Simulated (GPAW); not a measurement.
Here is a GPAW 26.7.0 calculation.

run.py

```python
from ase.dft.bandgap import bandgap
from ase.io import read, write
from ase.units import GPa
from gpaw import GPAW, PW

atoms = read('GaAs.cif')

calc = GPAW(mode=PW(500),
            xc='LDA',
            kpts={'size': (6, 6, 4), 'gamma': True},
            occupations={'name': 'fermi-dirac', 'width': 0.01},
            nbands=18,
            convergence={'density': 1e-05, 'energy': 1e-05},
            maxiter=150,
            txt='gpaw.txt')
atoms.calc = calc
energy = atoms.get_potential_energy()
forces = atoms.get_forces()
stress = atoms.get_stress()
calc.write('gs.gpw')
write('result.traj', atoms)
print(f'Energy: {energy:.6f} eV')
print('Forces (eV/A):')
print(forces.round(4))
print('Stress (GPa):', (stress / GPa).round(3))
print('Fermi level:', round(calc.get_fermi_level(), 4), 'eV')
print(f'Gap: {bandgap(calc)[0]:.4f} eV, direct: {bandgap(calc, direct=True)[0]:.4f} eV')
```

GaAs.cif

```cif
data_GaAs
_cell_length_a 3.99359044
_cell_length_b 3.99359044
_cell_length_c 6.58610919
_cell_angle_alpha 90.00000000
_cell_angle_beta 90.00000000
_cell_angle_gamma 120.00000000
_space_group_name_H-M_alt 'P1'
_space_group_name_Hall 'P 1'
_space_group_IT_number 1
loop_
_space_group_symop_operation_xyz
'x,y,z'
loop_
_atom_site_label
_atom_site_type_symbol
_atom_site_symmetry_multiplicity
_atom_site_Wyckoff_symbol
_atom_site_fract_x
_atom_site_fract_y
_atom_site_fract_z
_atom_site_occupancy
As1 As 1 a 0.6666666667 0.3333333333 0.8740159000 1
As2 As 1 a 0.3333333333 0.6666666667 0.3740159000 1
Ga1 Ga 1 a 0.6666666667 0.3333333333 0.4999841000 1
Ga2 Ga 1 a 0.3333333333 0.6666666667 0.9999841000 1
```

Potentials or basis: the program's PAW data sets (release 1.2.1) made for this functional, pw.

Launch:

```bash
$ OMP_NUM_THREADS=1 python run.py
```

Q: What does it give for the largest force?

A: 0.006 eV/Å.

Q: Estimate the band gap on the k mesh.

A: 0.31 eV, direct.

Stress tensor (GPa, compression positive):
```
-1.28  0.00  0.00
 0.00 -1.28  0.00
 0.00  0.00 -1.58
```

Caveat: the cutoff is short for stress and forces, so pressures can be off by a GPa or more. LDA gaps usually lie below the measured ones, often by a third to a half.

Time and hardware: the LDA single point behind this (4 atoms in its input) needed 21 s (wall time) on one thread of Arm Neoverse V1. The host was shared with other jobs.
